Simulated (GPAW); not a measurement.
## TePb2S: equation of state with LDA

Crystal: TePb2S.

```xyz
4
Lattice="2.2220 1.2829 7.2599 -2.2220 1.2829 7.2599 0.0000 -2.5657 7.2599" Properties=species:S:1:pos:R:3 pbc="T T T"
Pb    0.0000    0.0000    5.6254
Pb    0.0000    0.0000   16.1542
Te    0.0000    0.0000   10.8898
S     0.0000    0.0000    0.0000
```

The cell comes from a database or a generator and needn't be the stable form of this composition.

```json
{
  "Program": "GPAW 26.7.0",
  "Task": "equation of state",
  "Functional": "LDA",
  "Potentials or basis": "the program's PAW data sets (release 1.2.1) made for this functional",
  "Cutoff": "600 eV",
  "Basis": "pw",
  "k mesh": "5 × 5 × 5",
  "Occupations": "fermi-dirac, width 0.05 eV",
  "Spin": "no spin polarisation",
  "Maxiter": "150",
  "Eos scales": "[0.94, 0.96, 0.98, 1.0, 1.02, 1.04, 1.06]"
}
```

```json
{
  "Equilibrium volume": "28.33 Å³/atom (rough: see the caveat)",
  "Bulk modulus at fixed shape and positions": "57 GPa (rough)"
}
```

Energy against volume, from the lowest point:
| volume (Å³/atom) | energy (meV/atom) |
| --- | --- |
| 29.179 | 0.00 |
| 29.800 | 8.02 |
| 30.420 | 19.66 |
| 31.041 | 34.50 |
| 31.662 | 52.19 |
| 32.283 | 72.40 |
| 32.904 | 94.83 |

Run time: 12 min on 1 thread of Arm Neoverse V2, with other jobs on the host, peak memory 0.49 GiB.

Caveat: the minimum lies near or beyond the end of the volumes run; the cell was scaled at fixed shape and fractional positions, which overstates the stiffness of a crystal with free parameters, most of all of layers and chains; the program warned that so skewed a cell can give wrong results. The run has no spin-orbit coupling, so splittings on Pb, Te are missing.
